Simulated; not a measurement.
# Co2Cl: one candidate of a structure search, part 3 of 4

The task: take a trial cell of Co2Cl to zero force and stress.

DFT PBE, scalar-relativistic, plane waves, PAW. Earlier steps stand in the parts before.

### Step 4. Variant: ecutwfc 600 eV, occupations.method cold, occupations.width 0.001, mixing.algorithm broyden, mixing.beta 0.1

Contents of input.yaml:

```yaml
crystal:
  lattice:
    - [4.1915112221, 0.0, 0.0]
    - [0.0, 4.1915112221, 0.0]
    - [0.0, 0.0, 2.9152486938]
  atoms:
    - { symbol: Co, position: [0.0, 0.5, 0.0], spin: 1.64 }
    - { symbol: Co, position: [0.5, 0.0, 0.0], spin: 1.64 }
    - { symbol: Cl, position: [0.0, 0.0, 0.0] }
basis:
  ecutwfc: "600 eV"
kpoints:
  mp_grid: { grid: [12, 12, 14] }
hamiltonian:
  xc: pbe
scf:
  occupations: { method: cold, width: 0.001 }
  mixing: { algorithm: broyden, beta: 0.1 }
output:
  forces: true
  eigenvalues: true
  stress: true
magnetization:
  spin_polarized: true
```

Command:

```sh
$ dft run input.yaml --threads 1 --pin off --max-ram 2048MiB --backend cpu --events-out ev --progress --plain --runs-dir out
```

The program printed:

```text
Warning: RAYON_NUM_THREADS=1 ignored (pool sized by the plan → 1); use --threads N
Engine: dft, x86_64-unknown-linux-gnu
Pseudopotentials: kind: paw
Pseudopotential: Co, paw, valence charge 17, recommended cutoff 420 eV (normal), Co.paw
Pseudopotential: Cl, paw, valence charge 7, recommended cutoff 420 eV (normal), Cl.paw
Functional definition: PBE
  parameter kappa = 0.804
  parameter beta = 0.06672455060314922
  exchange = pbe_x(kappa = kappa, mu = beta*pi^2/3)
  correlation = pbe_c(beta = beta)
Crystal: 3 atoms, lattice volume = 51.217 Å³
Basis set: ecut = 600 eV, 1735 PW (Γ), exchange–correlation on 72×72×48 points (8 copies of the dense FFT grid, shifted against one another)
Bands: 27, of which v1, the nominal top of the filled ones, is band 21 counted from 1 (20 counted from 0)
Symmetry: 16 space group operations
Space group: P4/mmm (ITA 123), of the structure as read, at distance tolerance 3.7e-5 Å
Magnetic group: BNS 123.339 (UNI 999), of the structure as read, at distance tolerance 3.7e-5 Å
k-points: 224 of 2016
Non-local potential: Co, projectors of the file, l = 0: 3, l = 1: 2, l = 2: 3, l = 3: 1
Non-local potential: Cl, projectors of the file, l = 0: 2, l = 1: 2, l = 2: 2
PAW form: soft (Blöchl's): semilocal exchange-correlation on the pseudo side does not see the compensation charge
PAW one-centre angular grid: Co, 590 points (default); XC on 64 Gauss nodes
PAW one-centre angular grid: Cl, 110 points (default); XC on 64 Gauss nodes
Initial density: superposition of atomic densities (chi_scale 0.1, normalization cell, long waves kept (reshape's long-wave potential 0.02 eV rms))
Starting moments: Σ|m| = 3.28 μB on 2 of 3 sites
Initial wavefunctions: pseudopotential atomic-orbital guess
Functional: x = pbe(κ = 0.804, μ = 0.2195149727645171), c = pbe(β = 0.06672455060314922)
SCF iter   1: F=—  HF=-11325.963874 eV  |F-HF|=—  |Δ(HF+E_count)|=         —  Δρ=9.66e-2 (↑7.90e-2 ↓9.66e-2)  dr2=1.66e1  dr2_m=9.30e-2  M=2.645 μB ∫|m|=2.834 μB  β_m=0.40  ethr=3.10e-3  ⟨swp⟩=6.1  Hψ=53358  notcnv=0
Mixer restart at iter 1: flushing history
preconditioner: auto → Kerker (q_TF=auto, 2.629 Å⁻¹)  [metal: Δε(μ)=0.001 eV  Ē_g=7.588 eV  σ=0.001 eV  W_gap=0.41  n_scr=18 (ndim 8)  ℏωp=25.9 eV  f_vac=0.023  D(μ)=6.76/eV (n_scr^D=104)]
spin=Collinear: Kerker preconditioning applied to the charge; magnetization (m = ρ↑ − ρ↓) channel mixes plain (no charge-response kernel on spin).
SCF iter   2: F=—  HF=-11326.746649 eV  |F-HF|=—  |Δ(HF+E_count)|=   7.83e-1  Δρ=7.11e-2 (↑6.59e-2 ↓7.11e-2)  dr2=1.14e1  dr2_m=2.45e-2  M=2.702 μB ∫|m|=2.935 μB  β_m=0.21  ethr=3.10e-3  ⟨swp⟩=2.9  Hψ=21708  notcnv=0  defer=785  κ⁻¹=1.0e0(r=1)
SCF iter   3: F=—  HF=-11329.265240 eV  |F-HF|=—  |Δ(HF+E_count)|=    2.52e0  Δρ=3.57e-2 (↑2.83e-2 ↓3.57e-2)  dr2=1.38e0  dr2_m=1.55e-1  M=2.833 μB ∫|m|=3.242 μB  β_m=0.40  ethr=3.10e-3  ⟨swp⟩=3.1  Hψ=26457  notcnv=0  defer=785  κ⁻¹=2.9e-4(r=2)
SCF iter   4: F=—  HF=-11329.042960 eV  |F-HF|=—  |Δ(HF+E_count)|=   2.22e-1  Δρ=3.03e-2 (↑1.78e-2 ↓3.03e-2)  dr2=3.82e-1  dr2_m=7.73e-2  M=2.941 μB ∫|m|=3.361 μB  β_m=0.40  ethr=3.10e-3  ⟨swp⟩=3.0  Hψ=23064  notcnv=0  defer=791  κ⁻¹=1.9e-4(r=3)
SCF iter   5: F=—  HF=-11328.868196 eV  |F-HF|=—  |Δ(HF+E_count)|=   1.75e-1  Δρ=1.33e-2 (↑1.09e-2 ↓1.33e-2)  dr2=1.81e-1  dr2_m=3.55e-3  M=2.963 μB ∫|m|=3.349 μB  β_m=0.40  ethr=9.32e-4  ⟨swp⟩=2.4  Hψ=22148  notcnv=0  defer=784  κ⁻¹=7.9e-5(r=4)
SCF iter   6: F=—  HF=-11328.905848 eV  |F-HF|=—  |Δ(HF+E_count)|=         —  Δρ=7.02e-3 (↑7.02e-3 ↓6.47e-3)  dr2=1.05e-1  dr2_m=6.63e-3  M=2.979 μB ∫|m|=3.307 μB  β_m=0.40  ethr=4.41e-4  ⟨swp⟩=2.6  Hψ=20241  notcnv=0  defer=784
Mixer restart at iter 6: flushing history
SCF iter   7: F=—  HF=-11328.911960 eV  |F-HF|=—  |Δ(HF+E_count)|=   6.11e-3  Δρ=5.91e-3 (↑5.91e-3 ↓5.67e-3)  dr2=8.90e-2  dr2_m=2.30e-3  M=2.982 μB ∫|m|=3.325 μB  β_m=0.40  ethr=2.55e-4  ⟨swp⟩=1.1  Hψ=15711  notcnv=0  defer=780  κ⁻¹=1.0e0(r=1)
SCF iter   8: F=—  HF=-11328.919794 eV  |F-HF|=—  |Δ(HF+E_count)|=   7.83e-3  Δρ=6.28e-3 (↑4.18e-3 ↓6.28e-3)  dr2=4.52e-2  dr2_m=2.82e-3  M=2.985 μB ∫|m|=3.377 μB  β_m=0.40  ethr=2.17e-4  ⟨swp⟩=2.1  Hψ=15652  notcnv=0  defer=788  κ⁻¹=5.1e-3(r=2)
SCF iter   9: F=—  HF=-11328.921921 eV  |F-HF|=—  |Δ(HF+E_count)|=   2.13e-3  Δρ=3.46e-3 (↑3.46e-3 ↓3.40e-3)  dr2=1.60e-2  dr2_m=7.16e-4  M=2.987 μB ∫|m|=3.399 μB  β_m=0.40  ethr=1.10e-4  ⟨swp⟩=2.2  Hψ=17547  notcnv=0  defer=785  κ⁻¹=9.8e-4(r=3)
SCF iter  10: F=—  HF=-11328.924166 eV  |F-HF|=—  |Δ(HF+E_count)|=   2.24e-3  Δρ=2.80e-3 (↑2.80e-3 ↓2.08e-3)  dr2=6.42e-3  dr2_m=1.15e-3  M=2.987 μB ∫|m|=3.386 μB  β_m=0.40  ethr=3.91e-5  ⟨swp⟩=2.7  Hψ=22860  notcnv=0  defer=788  κ⁻¹=5.1e-4(r=4)
SCF iter  11: F=—  HF=-11328.925611 eV  |F-HF|=—  |Δ(HF+E_count)|=   1.44e-3  Δρ=1.34e-3 (↑1.34e-3 ↓1.27e-3)  dr2=2.41e-3  dr2_m=1.34e-4  M=2.990 μB ∫|m|=3.375 μB  β_m=0.40  ethr=1.57e-5  ⟨swp⟩=2.9  Hψ=20730  notcnv=0  defer=788  κ⁻¹=3.9e-4(r=5)
SCF iter  12: F=—  HF=-11328.925736 eV  |F-HF|=—  |Δ(HF+E_count)|=   1.26e-4  Δρ=2.32e-3 (↑2.32e-3 ↓1.22e-3)  dr2=1.35e-3  dr2_m=1.01e-3  M=2.999 μB ∫|m|=3.384 μB  β_m=0.40  ethr=5.89e-6  ⟨swp⟩=2.2  Hψ=19991  notcnv=0  defer=788  κ⁻¹=2.9e-4(r=6)
SCF iter  13: F=—  HF=-11328.925974 eV  |F-HF|=—  |Δ(HF+E_count)|=   2.38e-4  Δρ=7.97e-4 (↑7.52e-4 ↓7.97e-4)  dr2=3.95e-4  dr2_m=4.02e-5  M=2.999 μB ∫|m|=3.391 μB  β_m=0.40  ethr=3.30e-6  ⟨swp⟩=2.6  Hψ=20332  notcnv=0  defer=788  κ⁻¹=1.1e-4(r=7)
SCF iter  14: F=—  HF=-11328.926045 eV  |F-HF|=—  |Δ(HF+E_count)|=   7.08e-5  Δρ=6.14e-4 (↑6.14e-4 ↓5.70e-4)  dr2=2.62e-4  dr2_m=2.20e-5  M=2.999 μB ∫|m|=3.394 μB  β_m=0.40  ethr=9.62e-7  ⟨swp⟩=2.0  Hψ=14524  notcnv=0  defer=788  κ⁻¹=4.1e-5(r=8)
SCF iter  15: F=—  HF=-11328.926150 eV  |F-HF|=—  |Δ(HF+E_count)|=         —  Δρ=5.90e-4 (↑3.78e-4 ↓5.90e-4)  dr2=1.06e-4  dr2_m=8.47e-5  M=2.999 μB ∫|m|=3.399 μB  β_m=0.40  ethr=6.40e-7  ⟨swp⟩=2.7  Hψ=22111  notcnv=0  defer=788
Mixer restart at iter 15: flushing history
iteration 15: the input's own smearing fills from here on; a Gaussian of 0.001 eV has filled iterations ahead of it
SCF iter  16: F=—  HF=-11328.926187 eV  |F-HF|=—  |Δ(HF+E_count)|=   3.73e-5  S|Δr|=    0.00e0  Δρ=4.84e-4 (↑2.66e-4 ↓4.84e-4)  dr2=1.00e-4  dr2_m=4.23e-5  M=2.999 μB ∫|m|=3.398 μB  β_m=0.40  ethr=2.59e-7  ⟨swp⟩=2.0  Hψ=13428  notcnv=0  defer=788  κ⁻¹=1.0e0(r=1)
SCF iter  17: F=—  HF=-11328.926225 eV  |F-HF|=—  |Δ(HF+E_count)|=   3.75e-5  S|Δr|=    0.00e0  Δρ=2.15e-4 (↑2.15e-4 ↓2.11e-4)  dr2=7.30e-5  dr2_m=3.11e-7  M=2.999 μB ∫|m|=3.394 μB  β_m=0.40  ethr=2.45e-7  ⟨swp⟩=2.6  Hψ=18656  notcnv=0  defer=788  κ⁻¹=3.3e-3(r=2)
SCF iter  18: F=—  HF=-11328.926222 eV  |F-HF|=—  |Δ(HF+E_count)|=   2.46e-6  S|Δr|=    0.00e0  Δρ=9.01e-5 (↑9.01e-5 ↓7.70e-5)  dr2=1.82e-5  dr2_m=1.16e-6  M=2.999 μB ∫|m|=3.394 μB  β_m=0.40  ethr=1.78e-7  ⟨swp⟩=2.0  Hψ=13754  notcnv=0  defer=788  κ⁻¹=9.6e-5(r=3)
SCF iter  19: F=—  HF=-11328.926222 eV  |F-HF|=—  |Δ(HF+E_count)|=   2.64e-7  S|Δr|=    0.00e0  Δρ=8.38e-5 (↑5.33e-5 ↓8.38e-5)  dr2=1.10e-5  dr2_m=2.65e-7  M=2.999 μB ∫|m|=3.394 μB  β_m=0.40  ethr=4.43e-8  ⟨swp⟩=2.3  Hψ=15210  notcnv=0  defer=788  κ⁻¹=3.7e-5(r=4)
SCF iter  20: F=—  HF=-11328.926223 eV  |F-HF|=—  |Δ(HF+E_count)|=   1.04e-6  S|Δr|=    0.00e0  Δρ=6.75e-5 (↑6.75e-5 ↓4.98e-5)  dr2=6.21e-6  dr2_m=6.20e-7  M=2.999 μB ∫|m|=3.395 μB  β_m=0.40  ethr=2.68e-8  ⟨swp⟩=2.0  Hψ=13397  notcnv=0  defer=788  κ⁻¹=3.7e-5(r=5)
SCF iter  21: F=—  HF=-11328.926224 eV  |F-HF|=—  |Δ(HF+E_count)|=   1.04e-6  S|Δr|=    0.00e0  Δρ=3.04e-5 (↑2.91e-5 ↓3.04e-5)  dr2=5.86e-7  dr2_m=9.32e-8  M=2.999 μB ∫|m|=3.395 μB  β_m=0.40  ethr=1.52e-8  ⟨swp⟩=2.0  Hψ=22627  notcnv=0  defer=788  κ⁻¹=9.2e-6(r=6)
SCF iter  22: F=—  HF=-11328.926224 eV  |F-HF|=—  |Δ(HF+E_count)|=   1.26e-7  S|Δr|=    0.00e0  Δρ=2.25e-5 (↑2.06e-5 ↓2.25e-5)  dr2=7.18e-7  dr2_m=6.25e-9  M=2.999 μB ∫|m|=3.395 μB  β_m=0.40  ethr=1.43e-9  ⟨swp⟩=2.0  Hψ=17855  notcnv=0  defer=788  κ⁻¹=7.2e-6(r=7)
SCF iter  23: F=—  HF=-11328.926223 eV  |F-HF|=—  |Δ(HF+E_count)|=   6.77e-7  S|Δr|=    0.00e0  Δρ=1.57e-5 (↑1.57e-5 ↓1.38e-5)  dr2=1.58e-7  dr2_m=4.57e-8  M=2.999 μB ∫|m|=3.394 μB  β_m=0.40  ethr=1.43e-9  ⟨swp⟩=2.0  Hψ=18450  notcnv=0  defer=788  κ⁻¹=7.1e-6(r=8)
SCF iter  24: F=-11328.926224 eV  HF=-11328.926224 eV  |F-HF|=5.23e-8  |Δ(HF+E_count)|=   4.48e-7  S|Δr|=    0.00e0  Δρ=8.91e-6 (↑7.49e-6 ↓8.91e-6)  dr2=6.00e-8  dr2_m=3.30e-9  M=2.999 μB ∫|m|=3.395 μB  ethr=2.44e-10  ⟨swp⟩=10.6  Hψ=60849  notcnv=0
SCF 1 converged in 24 iterations: F = -11328.926224 eV  dr2 = 6.00e-8
this state was not tested for a lower state beside it, because cold or Methfessel-Paxton smearing, or corrected tetrahedra, fill the levels in a way that the test cannot read (fill_not_monotonic; see scf.lower_state_search)
SCF converged after 24 iterations
Magnetization: 2.9990 μB (21.9995 up, 19.0005 down)
Absolute magnetization: 3.3946 μB (∫|ρ↑−ρ↓|, with the PAW one-centre terms)
Spin contamination: 0.0691 ħ² per cell (⟨S²⟩ above its minimum at these occupations)
Per-site moments (μB) at R_I (Å): [(1.4962923729853972, 0.864499189558125), (1.4962923729853974, 0.864499189558125), (0.06377817942995456, 0.864499189558125)]
Free energy (F): -11328.926224 eV
Harris-Foulkes:  -11328.926224 eV  (|F-HF|=5.23e-8)
Internal energy: -11328.926225 eV  (E = F + TS)
E sigma→0 (E₀):  -11328.926224 eV
Entropy (-TS):   0.000001 eV (0.000 meV/atom)
Fermi energy:    10.258385 eV
Step filling:    the computed levels leave a gap of 0.0022 eV = 2.2 smearing widths at the electron count; against every level under it full and every level over it empty, smearing changes F+E_penalty+E_count by +7.18e-4 meV and its σ→0 estimate by +4.47e-4 meV
--- Per-component energies (eV) ---
  E_band       = -764.103580
  E_kinetic    = 1065.782930
  E_local      = -7977.769829  (includes V_loc(G=0)·N_el)
  E_nonlocal   = 962.320770
  E_hartree    = 3355.283077
  E_xc         = -419.147237
  E_vxc        = -524.554880  (∫ρ·V_xc dr)
  E_paw        = -3705.086382  (= ΣΔE_a)
  E_vpaw       = -1000.443219  (= ΣTr[D̂ρ^β])
  E_aug_tail   = 0.000088  (compensation charges beyond the density's cutoff)
  E_ewald      = -4610.309642
  E_smearing   = 0.000001  (= −TS)
  E_closure    = -0.000000  (closes the sum)
  Σ components = -11328.926224   (vs F -11328.926224, Δ=0.00e0)
--- Forces (eV/Å), atoms counted from 1 ---
  atom   1  Co     0.00000000     0.00000000     0.00000000
  atom   2  Co    -0.00000000    -0.00000000    -0.00000000
  atom   3  Cl     0.00000000     0.00000000     0.00000000
  max |Σ_I F_I| component: 1.28e-28 eV/Å
--- Stress (GPa, compression-positive) ---
        0.016893      -0.000000      -0.000000
       -0.000000       0.016893      -0.000000
       -0.000000      -0.000000      -0.035442
  P = ⅓ Tr σ = -0.0006 GPa (-0.006 kbar)
--- Band table (eV; the first three rows and the last of 448) ---
  k-point 0 ↑: bands = ["-85.3595", "-85.3560", "-48.8733", "-48.8733", "-48.6446", "-48.6446", "-48.5295", "-48.5258", "-9.1498", "2.8353", "2.8353", "6.1943", "6.5341", "6.5968", "7.5814", "7.6202", "8.0848", "8.2887", "8.2887", "8.7368", "8.8029", "8.8029", "10.3608", "12.6309", "16.5260", "16.5260", "18.0493"]
  k-point 1 ↑: bands = ["-85.3594", "-85.3558", "-48.8731", "-48.8731", "-48.6445", "-48.6445", "-48.5309", "-48.5271", "-9.1135", "2.8680", "2.8680", "5.8432", "6.6070", "6.6818", "7.6050", "7.7009", "8.1306", "8.2452", "8.2452", "8.7380", "8.7780", "8.7780", "10.3815", "12.6800", "16.6148", "16.6148", "18.3295"]
  k-point 2 ↑: bands = ["-85.3591", "-85.3556", "-48.8728", "-48.8728", "-48.6442", "-48.6442", "-48.5348", "-48.5309", "-9.0095", "2.9626", "2.9626", "5.1330", "6.6359", "6.9146", "7.6562", "7.8883", "8.1205", "8.1205", "8.2758", "8.7098", "8.7098", "8.7414", "10.4451", "12.8352", "16.8654", "16.8654", "18.8472"]
  k-point 223 ↓: bands = ["-83.5509", "-83.5509", "-47.2227", "-47.1835", "-46.8485", "-46.8204", "-46.7394", "-46.7394", "-7.6230", "1.8039", "1.8039", "2.0890", "8.7815", "9.3517", "9.3517", "9.6257", "10.2748", "10.5305", "10.7582", "10.7582", "11.4974", "11.4974", "11.9737", "11.9737", "12.2094", "17.6296", "19.8616"]
```

Run time: 66 s. Hardware: 1 thread of Intel Xeon Platinum 8559C (Emerald Rapids), shared host; peak memory 0.96 GiB.

| run | ending | energy change | pressure (GPa) | gap (eV) | abs. moment (μB) | force (eV/Å) | cycles | time |
| --- | --- | --- | --- | --- | --- | --- | --- | --- |
| step 3 | converged | 0 | 0.0 | 0.00 | 3.38 | 0.00 | - | 3.9 min |
| variant | converged | -2.8 meV/atom (σ→0) | 0.0 | 0.00 | 3.39 | 0.00 | 24 | 66 s |

More than one kind of setting changed, and this run alone doesn't tell their shares apart.

(Continued in part 4 of 4.)
